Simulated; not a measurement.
# GeNH₂ (doublet): PBE, r2SCAN, PBE0, B3LYP, wB97M-V over vertical spin and charge gaps and displaced geometries, cc-pVDZ

Aim: run GeNH₂ (doublet) with these functionals over vertical spin and charge gaps and displaced geometries, and hold them against the top wave-function level at the same points.

Method: cc-pVDZ, all electrons in the functionals; program: unnamed code, Gaussian basis.

The runs, in order: PBE, r2SCAN, PBE0, B3LYP, wB97M-V, at charge 0, doublet; charge 0, quartet; charge 1, singlet; charge 1, triplet; displaced geometry v1; displaced geometry v2.

34 further runs of the same task are left out: 12 for a known fault of the program, 7 that didn't finish, 15 set aside as unsound or not needed.

## (1) The geometry

The geometry is a PBE0/def2-TZVP stationary point (not a proven minimum). No spin-orbit coupling is included. The filled d shell of Ge may be among the frozen orbitals whatever the setting's name suggests; the logs give the count.

4 atoms, charge 0, spin multiplicity 2.

Atoms are counted from 1 here; the program's logs count them from 0.

Bond lengths: Ge1–N2 1.713 Å, Ge1–H3 1.581 Å, N2–H4 1.013 Å. Angles: N2–Ge1–H3 106.3°, Ge1–N2–H4 127.4°.

As a file:

```
Ge    0.00000   -0.05058    0.28769
N     0.00000    0.19917   -1.40679
H     0.00000    1.38560    0.94861
H     0.00000   -0.50805   -2.13267
```

No dispersion term is added; wB97M-V holds VV10 nonlocal correlation. B3LYP takes the VWN-RPA correlation.

The geometry shown and the zero of energy belong to the point charge 0, doublet. The yardstick, UCCSD(T), and other wave-function levels (R restricted, U unrestricted, valence and pair active spaces) come from earlier runs.

## (2) PBE, charge 0, doublet

Contents of in.yaml:

```yaml
crystal:
  periodic: [false, false, false]
  atoms:
    - {symbol: Ge, position_ang: [0.000000, -0.050581, 0.287692]}
    - {symbol: N, position_ang: [0.000000, 0.199167, -1.406789]}
    - {symbol: H, position_ang: [0.000000, 1.385599, 0.948607]}
    - {symbol: H, position_ang: [0.000000, -0.508046, -2.132666]}
basis:
  gaussian: {orbitals: cc-pVDZ}
magnetization: {spin_polarized: true, initial_magnetization: 1}
hamiltonian: {xc: {name: PBE}}
output: {orbitals: {seedname: orbitals}}
```

Run with:

```
$ dft run in.yaml --threads 1 --pin off --events-out ev --progress --plain --max-ram 2393MiB
```

Output, shortened:

```text
Functional definition: PBE
  name "PBE"
  cite "Perdew, Burke & Ernzerhof, Phys. Rev. Lett. 77, 3865 (1996) doi:10.1103/PhysRevLett.77.3865"
  parent pbe
[...]
551 factors; integrals over basis functions are off by at most 1.2e-3 eV
[...]
mean field -58027.54238307 eV, -2132.4728500968 hartree, gradient 2.5e-5 eV, S^2 0.754012; 0 other end points of the search recorded, 0 dependent functions left out
reference -58027.54240988 eV, -2132.4728510823 hartree; 21, 20 occupied and 30, 31 virtual orbitals, 551 factors
Total energy: -58027.54240988 eV, -2132.4728510823 hartree
```

Wall time 0.78 s (1 thread of Intel Xeon 6975P-C, shared host).

From the report: ⟨S²⟩ of the determinant 0.754 (pure doublet: 0.75).

## (3) PBE, charge 0, quartet

Changes to in.yaml since step 2:

```diff
@@ -9,3 +9,3 @@
   gaussian: {orbitals: cc-pVDZ}
-magnetization: {spin_polarized: true, initial_magnetization: 1}
+magnetization: {spin_polarized: true, initial_magnetization: 3}
 hamiltonian: {xc: {name: PBE}}
```

Launched as before.

Output, shortened:

```text
Functional definition: PBE
  name "PBE"
  cite "Perdew, Burke & Ernzerhof, Phys. Rev. Lett. 77, 3865 (1996) doi:10.1103/PhysRevLett.77.3865"
  parent pbe
[...]
551 factors; integrals over basis functions are off by at most 1.2e-3 eV
[...]
mean field -58024.34074990 eV, -2132.3551922480 hartree, gradient 2.1e-5 eV, S^2 3.754376; 5 other end points of the search recorded, 0 dependent functions left out
reference -58024.34078031 eV, -2132.3551933656 hartree; 22, 19 occupied and 29, 32 virtual orbitals, 551 factors
Total energy: -58024.34078031 eV, -2132.3551933656 hartree
```

Wall time 1.5 s (1 thread of Intel Xeon 6975P-C, shared host).

From the report: ⟨S²⟩ of the determinant 3.754 (pure quartet: 3.75).

From charge 0, doublet: +73.8 kcal/mol.

## (4) PBE, charge 1, singlet

Changes to in.yaml since step 3:

```diff
@@ -9,3 +9,4 @@
   gaussian: {orbitals: cc-pVDZ}
-magnetization: {spin_polarized: true, initial_magnetization: 3}
+total_charge: 1
+magnetization: {spin_polarized: true, initial_magnetization: 0}
 hamiltonian: {xc: {name: PBE}}
```

Same command.

Output, shortened:

```text
Functional definition: PBE
  name "PBE"
  cite "Perdew, Burke & Ernzerhof, Phys. Rev. Lett. 77, 3865 (1996) doi:10.1103/PhysRevLett.77.3865"
  parent pbe
[...]
551 factors; integrals over basis functions are off by at most 1.2e-3 eV
[...]
mean field -58018.78977368 eV, -2132.1511976346 hartree, gradient 5.3e-6 eV, S^2 0.000000; 5 other end points of the search recorded, 0 dependent functions left out
reference -58018.78980053 eV, -2132.1511986211 hartree; 20, 20 occupied and 31, 31 virtual orbitals, 551 factors
Total energy: -58018.78980053 eV, -2132.1511986211 hartree
```

Run time: 1.4 s. Hardware: 1 thread of Intel Xeon 6975P-C, shared host.

From the report: ⟨S²⟩ of the determinant 0.000 (pure singlet: 0.00).

From charge 0, doublet: +201.8 kcal/mol.

## (5) PBE, charge 1, triplet

Changes to in.yaml since step 4:

```diff
@@ -10,3 +10,3 @@
 total_charge: 1
-magnetization: {spin_polarized: true, initial_magnetization: 0}
+magnetization: {spin_polarized: true, initial_magnetization: 2}
 hamiltonian: {xc: {name: PBE}}
```

Same command.

Output, shortened:

```text
Functional definition: PBE
  name "PBE"
  cite "Perdew, Burke & Ernzerhof, Phys. Rev. Lett. 77, 3865 (1996) doi:10.1103/PhysRevLett.77.3865"
  parent pbe
[...]
551 factors; integrals over basis functions are off by at most 1.2e-3 eV
[...]
mean field -58017.69169723 eV, -2132.1108440694 hartree, gradient 2.5e-5 eV, S^2 2.004802; 4 other end points of the search recorded, 0 dependent functions left out
reference -58017.69172476 eV, -2132.1108450811 hartree; 21, 19 occupied and 30, 32 virtual orbitals, 551 factors
Total energy: -58017.69172476 eV, -2132.1108450811 hartree
```

Wall time 1.8 s (1 thread of Intel Xeon 6975P-C, shared host).

From the report: ⟨S²⟩ of the determinant 2.005 (pure triplet: 2.00).

From charge 0, doublet: +227.2 kcal/mol.

## (6) PBE, displaced geometry v1

Contents of in.yaml:

```yaml
crystal:
  periodic: [false, false, false]
  atoms:
    - {symbol: Ge, position_ang: [0.000228, -0.048298, 0.290337]}
    - {symbol: N, position_ang: [-0.000605, 0.185307, -1.415297]}
    - {symbol: H, position_ang: [0.047359, 1.431049, 0.897486]}
    - {symbol: H, position_ang: [-0.055418, -0.525410, -2.153984]}
basis:
  gaussian: {orbitals: cc-pVDZ}
magnetization: {spin_polarized: true, initial_magnetization: 1}
hamiltonian: {xc: {name: PBE}}
output: {orbitals: {seedname: orbitals}}
```

Same command.

Output, shortened:

```text
Functional definition: PBE
  name "PBE"
  cite "Perdew, Burke & Ernzerhof, Phys. Rev. Lett. 77, 3865 (1996) doi:10.1103/PhysRevLett.77.3865"
  parent pbe
[...]
551 factors; integrals over basis functions are off by at most 1.2e-3 eV
[...]
mean field -58027.55691221 eV, -2132.4733840330 hartree, gradient 5.4e-5 eV, S^2 0.754401; 0 other end points of the search recorded, 0 dependent functions left out
reference -58027.55693904 eV, -2132.4733850190 hartree; 21, 20 occupied and 30, 31 virtual orbitals, 551 factors
Total energy: -58027.55693904 eV, -2132.4733850190 hartree
```

Run time: 0.78 s. Hardware: 1 thread of Intel Xeon 6975P-C, shared host.

From the report: ⟨S²⟩ of the determinant 0.754 (pure doublet: 0.75).

From charge 0, doublet: -0.3 kcal/mol.

## (7) PBE, displaced geometry v2

Contents of in.yaml:

```yaml
crystal:
  periodic: [false, false, false]
  atoms:
    - {symbol: Ge, position_ang: [0.027108, -0.050729, 0.285576]}
    - {symbol: N, position_ang: [-0.137766, 0.207393, -1.397312]}
    - {symbol: H, position_ang: [-0.061146, 1.361401, 0.949904]}
    - {symbol: H, position_ang: [0.021963, -0.587513, -2.113155]}
basis:
  gaussian: {orbitals: cc-pVDZ}
magnetization: {spin_polarized: true, initial_magnetization: 1}
hamiltonian: {xc: {name: PBE}}
output: {orbitals: {seedname: orbitals}}
```

The command is unchanged.

Output, shortened:

```text
Functional definition: PBE
  name "PBE"
  cite "Perdew, Burke & Ernzerhof, Phys. Rev. Lett. 77, 3865 (1996) doi:10.1103/PhysRevLett.77.3865"
  parent pbe
[...]
553 factors; integrals over basis functions are off by at most 1.1e-3 eV
[...]
mean field -58027.48680273 eV, -2132.4708075571 hartree, gradient 7.8e-5 eV, S^2 0.753718; 0 other end points of the search recorded, 0 dependent functions left out
reference -58027.48682969 eV, -2132.4708085480 hartree; 21, 20 occupied and 30, 31 virtual orbitals, 553 factors
Total energy: -58027.48682969 eV, -2132.4708085480 hartree
```

Run time: 0.78 s. Hardware: 1 thread of Intel Xeon 6975P-C, shared host.

From the report: ⟨S²⟩ of the determinant 0.754 (pure doublet: 0.75).

From charge 0, doublet: +1.3 kcal/mol.

## (8) r2SCAN, charge 0, doublet

Contents of in.yaml:

```yaml
crystal:
  periodic: [false, false, false]
  atoms:
    - {symbol: Ge, position_ang: [0.000000, -0.050581, 0.287692]}
    - {symbol: N, position_ang: [0.000000, 0.199167, -1.406789]}
    - {symbol: H, position_ang: [0.000000, 1.385599, 0.948607]}
    - {symbol: H, position_ang: [0.000000, -0.508046, -2.132666]}
basis:
  gaussian: {orbitals: cc-pVDZ}
magnetization: {spin_polarized: true, initial_magnetization: 1}
hamiltonian: {xc: {name: r2SCAN}}
```

Same command.

Output, shortened:

```text
Functional definition: r2SCAN
  name "r2SCAN"
  cite "Furness, Kaplan, Ning, Perdew & Sun, J. Phys. Chem. Lett. 11, 8208 (2020) doi:10.1021/acs.jpclett.0c02405"
  cite "Furness, Kaplan, Ning, Perdew & Sun, J. Phys. Chem. Lett. 11, 9248 (2020) doi:10.1021/acs.jpclett.0c03077"
  parent r2scan
[...]
551 factors; integrals over basis functions are off by at most 1.2e-3 eV
[...]
mean field -58036.68873796 eV, -2132.8089724395 hartree, gradient 4.0e-5 eV, S^2 0.762431; 0 other end points of the search recorded, 0 dependent functions left out
reference -58036.68874684 eV, -2132.8089727659 hartree; 21, 20 occupied and 30, 31 virtual orbitals, 551 factors
Total energy: -58036.68874684 eV, -2132.8089727659 hartree
```

It took 1.6 s on 1 thread of Intel Xeon 6975P-C, shared host.

From the report: ⟨S²⟩ of the determinant 0.762 (pure doublet: 0.75).

## (9) r2SCAN, charge 0, quartet

Changes to in.yaml since step 8:

```diff
@@ -9,3 +9,3 @@
   gaussian: {orbitals: cc-pVDZ}
-magnetization: {spin_polarized: true, initial_magnetization: 1}
+magnetization: {spin_polarized: true, initial_magnetization: 3}
 hamiltonian: {xc: {name: r2SCAN}}
```

The command is unchanged.

Output, shortened:

```text
Functional definition: r2SCAN
  name "r2SCAN"
  cite "Furness, Kaplan, Ning, Perdew & Sun, J. Phys. Chem. Lett. 11, 8208 (2020) doi:10.1021/acs.jpclett.0c02405"
  cite "Furness, Kaplan, Ning, Perdew & Sun, J. Phys. Chem. Lett. 11, 9248 (2020) doi:10.1021/acs.jpclett.0c03077"
  parent r2scan
[...]
551 factors; integrals over basis functions are off by at most 1.2e-3 eV
[...]
mean field -58033.85134056 eV, -2132.7047000083 hartree, gradient 2.3e-5 eV, S^2 3.760039; 1 other end points of the search recorded, 0 dependent functions left out
reference -58033.85135013 eV, -2132.7047003600 hartree; 22, 19 occupied and 29, 32 virtual orbitals, 551 factors
Total energy: -58033.85135013 eV, -2132.7047003600 hartree
```

Wall time 1.7 s (1 thread of Intel Xeon 6975P-C, shared host).

From the report: ⟨S²⟩ of the determinant 3.760 (pure quartet: 3.75).

From charge 0, doublet: +65.4 kcal/mol.

## (10) r2SCAN, charge 1, singlet

Changes to in.yaml since step 9:

```diff
@@ -9,3 +9,5 @@
   gaussian: {orbitals: cc-pVDZ}
-magnetization: {spin_polarized: true, initial_magnetization: 3}
+total_charge: 1
+magnetization: {spin_polarized: true, initial_magnetization: 0}
 hamiltonian: {xc: {name: r2SCAN}}
+output: {forces: true}
```

Same command.

Output:

```text
Functional definition: r2SCAN
  name "r2SCAN"
  cite "Furness, Kaplan, Ning, Perdew & Sun, J. Phys. Chem. Lett. 11, 8208 (2020) doi:10.1021/acs.jpclett.0c02405"
  cite "Furness, Kaplan, Ning, Perdew & Sun, J. Phys. Chem. Lett. 11, 9248 (2020) doi:10.1021/acs.jpclett.0c03077"
  parent r2scan
  parameter k0 = 0.174
  parameter k1 = 0.065
  parameter a1 = 4.9479
  exchange = r2scan_x(k0 = k0, k1 = k1, a1 = a1)
  correlation = r2scan_c
551 factors; integrals over basis functions are off by at most 1.2e-3 eV
mean field evaluation 1: about -57997.6455 eV, gradient 7.5e1 eV
mean field evaluation 2: about -57857.4134 eV, gradient 1.3e2 eV
mean field evaluation 4: about -58020.1996 eV, gradient 3.4e1 eV
mean field evaluation 8: about -58027.6629 eV, gradient 1.5e-1 eV
mean field evaluation 16: about -58027.6644 eV, gradient 2.3e-5 eV
mean field evaluation 32: about -58027.6966 eV, gradient 1.5e-5 eV
mean field -58027.69658743 eV, -2132.4785170025 hartree, gradient 1.5e-5 eV, S^2 0.268894; 8 other end points of the search recorded, 0 dependent functions left out
the calculation of the forces begins
reference -58027.69659668 eV, -2132.4785173427 hartree; 20, 20 occupied and 31, 31 virtual orbitals, 551 factors
Total energy: -58027.69659668 eV, -2132.4785173427 hartree
Atom 0 at     0.000000    -0.050581     0.287692 Å, force    -0.000000     1.797616    -0.913209 eV/Å
Atom 1 at     0.000000     0.199167    -1.406789 Å, force    -0.000000    -1.154547     1.616636 eV/Å
Atom 2 at     0.000000     1.385599     0.948607 Å, force     0.000000    -0.589298     0.513021 eV/Å
Atom 3 at     0.000000    -0.508046    -2.132666 Å, force    -0.000000    -0.053770    -1.216448 eV/Å
Dipole moment:     0.000000    -0.156009     0.148656 e Å
```

It took 6.5 s on 1 thread of Intel Xeon 6975P-C, shared host.

From the report: ⟨S²⟩ of the determinant 0.269 (pure singlet: 0.00).

From charge 0, doublet: +207.4 kcal/mol.

## (11) r2SCAN, charge 1, triplet

Changes to in.yaml since step 10:

```diff
@@ -10,4 +10,3 @@
 total_charge: 1
-magnetization: {spin_polarized: true, initial_magnetization: 0}
+magnetization: {spin_polarized: true, initial_magnetization: 2}
 hamiltonian: {xc: {name: r2SCAN}}
-output: {forces: true}
```

Same command.

Output, shortened:

```text
Functional definition: r2SCAN
  name "r2SCAN"
  cite "Furness, Kaplan, Ning, Perdew & Sun, J. Phys. Chem. Lett. 11, 8208 (2020) doi:10.1021/acs.jpclett.0c02405"
  cite "Furness, Kaplan, Ning, Perdew & Sun, J. Phys. Chem. Lett. 11, 9248 (2020) doi:10.1021/acs.jpclett.0c03077"
  parent r2scan
[...]
551 factors; integrals over basis functions are off by at most 1.2e-3 eV
[...]
mean field -58026.96517903 eV, -2132.4516382396 hartree, gradient 8.7e-6 eV, S^2 2.011556; 3 other end points of the search recorded, 0 dependent functions left out
reference -58026.96518826 eV, -2132.4516385789 hartree; 21, 19 occupied and 30, 32 virtual orbitals, 551 factors
Total energy: -58026.96518826 eV, -2132.4516385789 hartree
```

Wall time 3.2 s (1 thread of Intel Xeon 6975P-C, shared host).

From the report: ⟨S²⟩ of the determinant 2.012 (pure triplet: 2.00).

From charge 0, doublet: +224.2 kcal/mol.

## (12) r2SCAN, displaced geometry v1

Contents of in.yaml:

```yaml
crystal:
  periodic: [false, false, false]
  atoms:
    - {symbol: Ge, position_ang: [0.000228, -0.048298, 0.290337]}
    - {symbol: N, position_ang: [-0.000605, 0.185307, -1.415297]}
    - {symbol: H, position_ang: [0.047359, 1.431049, 0.897486]}
    - {symbol: H, position_ang: [-0.055418, -0.525410, -2.153984]}
basis:
  gaussian: {orbitals: cc-pVDZ}
magnetization: {spin_polarized: true, initial_magnetization: 1}
hamiltonian: {xc: {name: r2SCAN}}
```

Launched as before.

Output, shortened:

```text
Functional definition: r2SCAN
  name "r2SCAN"
  cite "Furness, Kaplan, Ning, Perdew & Sun, J. Phys. Chem. Lett. 11, 8208 (2020) doi:10.1021/acs.jpclett.0c02405"
  cite "Furness, Kaplan, Ning, Perdew & Sun, J. Phys. Chem. Lett. 11, 9248 (2020) doi:10.1021/acs.jpclett.0c03077"
  parent r2scan
[...]
551 factors; integrals over basis functions are off by at most 1.2e-3 eV
[...]
mean field -58036.69189498 eV, -2132.8090884579 hartree, gradient 6.6e-5 eV, S^2 0.763812; 0 other end points of the search recorded, 0 dependent functions left out
reference -58036.69190390 eV, -2132.8090887856 hartree; 21, 20 occupied and 30, 31 virtual orbitals, 551 factors
Total energy: -58036.69190390 eV, -2132.8090887856 hartree
```

Wall time 1.6 s (1 thread of Intel Xeon 6975P-C, shared host).

From the report: ⟨S²⟩ of the determinant 0.764 (pure doublet: 0.75).

From charge 0, doublet: -0.1 kcal/mol.

## (13) r2SCAN, displaced geometry v2

Contents of in.yaml:

```yaml
crystal:
  periodic: [false, false, false]
  atoms:
    - {symbol: Ge, position_ang: [0.027108, -0.050729, 0.285576]}
    - {symbol: N, position_ang: [-0.137766, 0.207393, -1.397312]}
    - {symbol: H, position_ang: [-0.061146, 1.361401, 0.949904]}
    - {symbol: H, position_ang: [0.021963, -0.587513, -2.113155]}
basis:
  gaussian: {orbitals: cc-pVDZ}
magnetization: {spin_polarized: true, initial_magnetization: 1}
hamiltonian: {xc: {name: r2SCAN}}
```

Launched as before.

Output, shortened:

```text
Functional definition: r2SCAN
  name "r2SCAN"
  cite "Furness, Kaplan, Ning, Perdew & Sun, J. Phys. Chem. Lett. 11, 8208 (2020) doi:10.1021/acs.jpclett.0c02405"
  cite "Furness, Kaplan, Ning, Perdew & Sun, J. Phys. Chem. Lett. 11, 9248 (2020) doi:10.1021/acs.jpclett.0c03077"
  parent r2scan
[...]
553 factors; integrals over basis functions are off by at most 1.1e-3 eV
[...]
mean field -58036.61527807 eV, -2132.8062728382 hartree, gradient 3.0e-5 eV, S^2 0.761716; 0 other end points of the search recorded, 0 dependent functions left out
reference -58036.61528699 eV, -2132.8062731663 hartree; 21, 20 occupied and 30, 31 virtual orbitals, 553 factors
Total energy: -58036.61528699 eV, -2132.8062731663 hartree
```

It took 1.6 s on 1 thread of Intel Xeon 6975P-C, shared host.

From the report: ⟨S²⟩ of the determinant 0.762 (pure doublet: 0.75).

From charge 0, doublet: +1.7 kcal/mol.

## (14) PBE0, charge 0, doublet

Contents of in.yaml:

```yaml
crystal:
  periodic: [false, false, false]
  atoms:
    - {symbol: Ge, position_ang: [0.000000, -0.050581, 0.287692]}
    - {symbol: N, position_ang: [0.000000, 0.199167, -1.406789]}
    - {symbol: H, position_ang: [0.000000, 1.385599, 0.948607]}
    - {symbol: H, position_ang: [0.000000, -0.508046, -2.132666]}
basis:
  gaussian: {orbitals: cc-pVDZ}
magnetization: {spin_polarized: true, initial_magnetization: 1}
hamiltonian: {xc: {name: PBE0}}
output: {orbitals: {seedname: orbitals}}
```

The command is unchanged.

Output, shortened:

```text
Functional definition: PBE0
  name "PBE0"
  cite "Adamo & Barone, J. Chem. Phys. 110, 6158 (1999) doi:10.1063/1.478522"
  cite "Perdew, Burke & Ernzerhof, Phys. Rev. Lett. 77, 3865 (1996) doi:10.1103/PhysRevLett.77.3865"
  parent pbe
[...]
551 factors; integrals over basis functions are off by at most 1.2e-3 eV
[...]
mean field -58028.82993931 eV, -2132.5201669161 hartree, gradient 2.6e-5 eV, S^2 0.761951; 1 other end points of the search recorded, 0 dependent functions left out
reference -58028.82995927 eV, -2132.5201676496 hartree; 21, 20 occupied and 30, 31 virtual orbitals, 551 factors
Total energy: -58028.82995927 eV, -2132.5201676496 hartree
```

Wall time 1.2 s (1 thread of Intel Xeon 6975P-C, shared host).

From the report: ⟨S²⟩ of the determinant 0.762 (pure doublet: 0.75).

## (15) PBE0, charge 0, quartet

Changes to in.yaml since step 14:

```diff
@@ -9,3 +9,3 @@
   gaussian: {orbitals: cc-pVDZ}
-magnetization: {spin_polarized: true, initial_magnetization: 1}
+magnetization: {spin_polarized: true, initial_magnetization: 3}
 hamiltonian: {xc: {name: PBE0}}
```

Launched as before.

Output, shortened:

```text
Functional definition: PBE0
  name "PBE0"
  cite "Adamo & Barone, J. Chem. Phys. 110, 6158 (1999) doi:10.1063/1.478522"
  cite "Perdew, Burke & Ernzerhof, Phys. Rev. Lett. 77, 3865 (1996) doi:10.1103/PhysRevLett.77.3865"
  parent pbe
[...]
551 factors; integrals over basis functions are off by at most 1.2e-3 eV
[...]
mean field -58026.00066663 eV, -2132.4161930629 hartree, gradient 3.0e-5 eV, S^2 3.757508; 1 other end points of the search recorded, 0 dependent functions left out
reference -58026.00068922 eV, -2132.4161938928 hartree; 22, 19 occupied and 29, 32 virtual orbitals, 551 factors
Total energy: -58026.00068922 eV, -2132.4161938928 hartree
```

Run time: 1.2 s. Hardware: 1 thread of Intel Xeon 6975P-C, shared host.

From the report: ⟨S²⟩ of the determinant 3.758 (pure quartet: 3.75).

From charge 0, doublet: +65.2 kcal/mol.

## (16) PBE0, charge 1, singlet

Changes to in.yaml since step 15:

```diff
@@ -9,4 +9,5 @@
   gaussian: {orbitals: cc-pVDZ}
-magnetization: {spin_polarized: true, initial_magnetization: 3}
+total_charge: 1
+magnetization: {spin_polarized: true, initial_magnetization: 0}
 hamiltonian: {xc: {name: PBE0}}
-output: {orbitals: {seedname: orbitals}}
+output: {forces: true, orbitals: {seedname: orbitals}}
```

The command is unchanged.

Output:

```text
Functional definition: PBE0
  name "PBE0"
  cite "Adamo & Barone, J. Chem. Phys. 110, 6158 (1999) doi:10.1063/1.478522"
  cite "Perdew, Burke & Ernzerhof, Phys. Rev. Lett. 77, 3865 (1996) doi:10.1103/PhysRevLett.77.3865"
  parent pbe
  parameter a = 0.25
  parameter kappa = 0.804
  parameter beta = 0.06672455060314922
  exchange = (1 - a)*pbe_x(kappa = kappa, mu = beta*pi^2/3) + a*exact_x
  correlation = pbe_c(beta = beta)
551 factors; integrals over basis functions are off by at most 1.2e-3 eV
mean field evaluation 1: about -57992.9733 eV, gradient 7.2e1 eV
mean field evaluation 2: about -57889.5499 eV, gradient 1.1e2 eV
mean field evaluation 4: about -58017.8193 eV, gradient 1.8e1 eV
mean field evaluation 8: about -58019.7739 eV, gradient 4.7e-1 eV
mean field evaluation 16: about -58019.8168 eV, gradient 1.1e-4 eV
mean field evaluation 32: about -58019.8599 eV, gradient 2.6e-1 eV
mean field evaluation 64: about -58019.7799 eV, gradient 2.7e0 eV
mean field -58019.86538865 eV, -2132.1907257555 hartree, gradient 2.6e-6 eV, S^2 0.306839; 5 other end points of the search recorded, 0 dependent functions left out
the calculation of the forces begins
reference -58019.86540937 eV, -2132.1907265171 hartree; 20, 20 occupied and 31, 31 virtual orbitals, 551 factors
Total energy: -58019.86540937 eV, -2132.1907265171 hartree
Atom 0 at     0.000000    -0.050581     0.287692 Å, force     0.000000     1.780336    -0.973079 eV/Å
Atom 1 at     0.000000     0.199167    -1.406789 Å, force    -0.000000    -1.214316     1.610765 eV/Å
Atom 2 at     0.000000     1.385599     0.948607 Å, force    -0.000000    -0.567589     0.520007 eV/Å
Atom 3 at     0.000000    -0.508046    -2.132666 Å, force     0.000000     0.001568    -1.157693 eV/Å
Dipole moment:     0.000000    -0.165655     0.172045 e Å
```

It took 3.6 s on 1 thread of Intel Xeon 6975P-C, shared host.

From the report: ⟨S²⟩ of the determinant 0.307 (pure singlet: 0.00).

From charge 0, doublet: +206.7 kcal/mol.

(Continued in part 2 of 3.)
